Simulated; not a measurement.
**CuF₃HOP: trial inputs and their diagnosis**

Aim: try 3 inputs for CuF₃HOP as typed, read how each ends, and find what has to change.

The runs use an electronic-structure code, Gaussian basis; the settings change from run to run.

## 1. The relaxed structure

An earlier PBE0-D4 in a triple-zeta def2 set relaxation fixed the geometry.

7 atoms, charge 0, spin multiplicity 1.

Atoms are counted from 1 here; the program's logs count them from 0.

Bond lengths: O1–Cu2 1.772 Å, O1–H7 0.958 Å, Cu2–P3 2.093 Å, P3–F4 1.549 Å, P3–F5 1.549 Å, P3–F6 1.549 Å. Angles: Cu2–O1–H7 116.3°, O1–Cu2–P3 177.1°, Cu2–P3–F4 117.3°, Cu2–P3–F5 118.8°, Cu2–P3–F6 118.8°, F4–P3–F5 99.4°, F4–P3–F6 99.5°, F5–P3–F6 99.2°.

## 2. Try 1

The input, in.yaml:

```yaml
crystal:
  periodic: [false, false, false]
  atoms:
    - {symbol: O, position_ang: [2.407941, -4.503950, 0.475093]}
    - {symbol: Cu, position_ang: [0.886348, -1.535315, 0.188073]}
    - {symbol: P, position_ang: [-0.747562, 2.056611, -0.069476]}
    - {symbol: F, position_ang: [-3.492786, 2.213536, -1.071149]}
    - {symbol: F, position_ang: [0.508269, 4.058548, -1.796814]}
    - {symbol: F, position_ang: [-1.030885, 3.654617, 2.366396]}
    - {symbol: H, position_ang: [1.468694, -5.944047, -0.092122]}
basis:
  gaussian: {orbitals: def2-TZVPD}
hamiltonian: {xc: {name: B2PLYP}}
```

Run with:

```
$ dft run in.yaml --threads 4 --pin off --events-out ev --progress --plain --max-ram 10444MiB
```

Standard output:

```text
Functional definition: B2PLYP
  name "B2PLYP"
  cite "Grimme, J. Chem. Phys. 124, 034108 (2006) doi:10.1063/1.2148954"
  cite "Becke, Phys. Rev. A 38, 3098 (1988) doi:10.1103/PhysRevA.38.3098"
  cite "Lee, Yang & Parr, Phys. Rev. B 37, 785 (1988) doi:10.1103/PhysRevB.37.785"
  parameter a = 0.53
  parameter c = 0.27
  exchange = (1 - a)*b88_x + a*exact_x
  correlation = (1 - c)*lyp_c + c*(mp2_os + mp2_ss)
1829 factors; integrals over basis functions are off by at most 1.1e-3 eV
mean field evaluation 1: about -64053.8282 eV, gradient 1.3e2 eV
mean field evaluation 2: about -64053.8471 eV, gradient 1.3e2 eV
mean field evaluation 4: about -63793.5416 eV, gradient 1.8e2 eV
mean field evaluation 8: about -64092.8399 eV, gradient 1.5e1 eV
mean field evaluation 16: about -64094.6300 eV, gradient 1.3e-5 eV
mean field evaluation 32: about -64094.6286 eV, gradient 4.6e-1 eV
mean field evaluation 64: about -64094.6263 eV, gradient 8.0e-1 eV
mean field evaluation 96: about -64009.7527 eV, gradient 1.2e2 eV
mean field -64094.62997965 eV, -2355.4342068515 hartree, gradient 3.5e-6 eV, S^2 0.000000; 6 other end points of the search recorded, 0 dependent functions left out; unrestricted orbitals would lower it
14 core orbitals not correlated: weight in the atoms' cores, before any rotation towards them, 1.000 or more for the frozen orbitals, at most 0.000 for the correlated occupied ones
reference -64094.63027435 eV, -2355.4342176817 hartree; 26, 26 occupied and 220, 220 virtual orbitals, 1829 factors
second order -81.58237868 eV of doubles, -0.00000000 eV of singles
Total energy: -64116.65751660 eV, -2356.2437039036 hartree
```

It took 24 s on 4 threads of Arm Neoverse V1, shared host; peak memory 0.8 GiB.

**Diagnosis.** The run converged, but a converged run isn't a right one. The coordinates are in bohr but typed as ångström. The shortest distance is 1.81 Å (O1–H7), against 0.96 Å in the relaxed molecule. Its energy is no property of the relaxed molecule. Cure: take the coordinates from the file in ångström.

## 3. Try 2

The input, in.yaml:

```yaml
crystal:
  periodic: [false, false, false]
  atoms:
    - {symbol: O, position_ang: [1.274227, -2.383387, 0.251408]}
    - {symbol: Cu, position_ang: [0.469035, -0.812453, 0.099524]}
    - {symbol: P, position_ang: [-0.395592, 1.088311, -0.036765]}
    - {symbol: F, position_ang: [-1.848302, 1.171352, -0.566827]}
    - {symbol: F, position_ang: [0.268964, 2.147690, -0.950833]}
    - {symbol: F, position_ang: [-0.545520, 1.933939, 1.252242]}
    - {symbol: H, position_ang: [0.777199, -3.145453, -0.048749]}
basis:
  gaussian: {orbitals: pcseg-2, fitting: {mean_field: cc-pVTZ-jkfit}, final_grid: {core_spheres: 20, valence_spheres: 16, degree: 47}}
hamiltonian: {xc: {name: HF}}
correlation: {method: mp2, frozen_orbitals: {O: 9}}
```

Launched as before.

Standard output:

```text
Functional definition: HF
  name "HF"
  cite "Fock, Z. Phys. 61, 126 (1930) doi:10.1007/BF01340294"
  parent pbe
  exchange = exact_x
  correlation = 0
Error: "frozen_orbitals" has no count for Cu
```

Run time: 0.05 s. Hardware: 4 threads of Arm Neoverse V1, shared host.

**Diagnosis.** Refused before any calculation. Frozen orbitals are typed for one element alone, and the program wants a count for each. To mend it, leave frozen_orbitals out, or give every element a count that its core really has.

## 4. Try 3

The input, in.yaml:

```yaml
crystal:
  periodic: [false, false, false]
  atoms:
    - {symbol: O, position_ang: [1.284867, -2.248463, 0.225688]}
    - {symbol: D, position_ang: [0.498455, -0.818274, -0.007431]}
    - {symbol: P, position_ang: [-0.345218, 1.217896, -0.088789]}
    - {symbol: F, position_ang: [-1.766853, 1.155841, -0.483044]}
    - {symbol: F, position_ang: [0.283233, 2.136537, -1.030884]}
    - {symbol: F, position_ang: [-0.522078, 1.953875, 1.135192]}
    - {symbol: H, position_ang: [0.664468, -2.929646, -0.073601]}
basis:
  gaussian: {orbitals: def2-mTZVPP}
total_charge: 1
magnetization: {spin_polarized: true, initial_magnetization: 1}
hamiltonian: {xc: {name: r2SCAN50}, dispersion: d4}
output: {forces: true}
```

Same command.

Standard output:

```text
Error: YAML parse error: error: line 5 column 16: `D` is not an element symbol (H … Og, case-exact)
 --> <input>:5:16
  |
3 |   atoms:
4 |     - {symbol: O, position_ang: [1.284867, -2.248463, 0.225688]}
5 |     - {symbol: D, position_ang: [0.498455, -0.818274, -0.007431]}
  |                ^ `D` is not an element symbol (H … Og, case-exact)
6 |     - {symbol: P, position_ang: [-0.345218, 1.217896, -0.088789]}
7 |     - {symbol: F, position_ang: [-1.766853, 1.155841, -0.483044]}
  |
```

Run time: 0.05 s. Hardware: 4 threads of Arm Neoverse V1, shared host.

**Diagnosis.** The program refused the input. An element symbol is wrong. It also asks for charge 1 and multiplicity 2, another species or state than the molecule above. Its coordinates are also moved off the relaxed structure (shortest distance 0.97 Å, against 0.96 Å), and have to be restored too. Cure: correct the symbol, and set charge and spin to those of the species named.

## 5. Summary

```csv
try,level,ended,cause,time
1,B2PLYP/def2-TZVPD,converged,the coordinates are in bohr but typed as ångström,24 s
2,MP2/pcseg-2,refused,"frozen orbitals are typed for one element alone, and the program wants a count for each",0.05 s
3,r2SCAN50/def2-mTZVPP,refused,an element symbol is wrong,0.05 s
```

1 converged, 2 refused. A refusal costs next to no computing time. The dangerous case is the input that converges on a wrong geometry, charge, spin, basis or grid: often only a look at the input shows it.
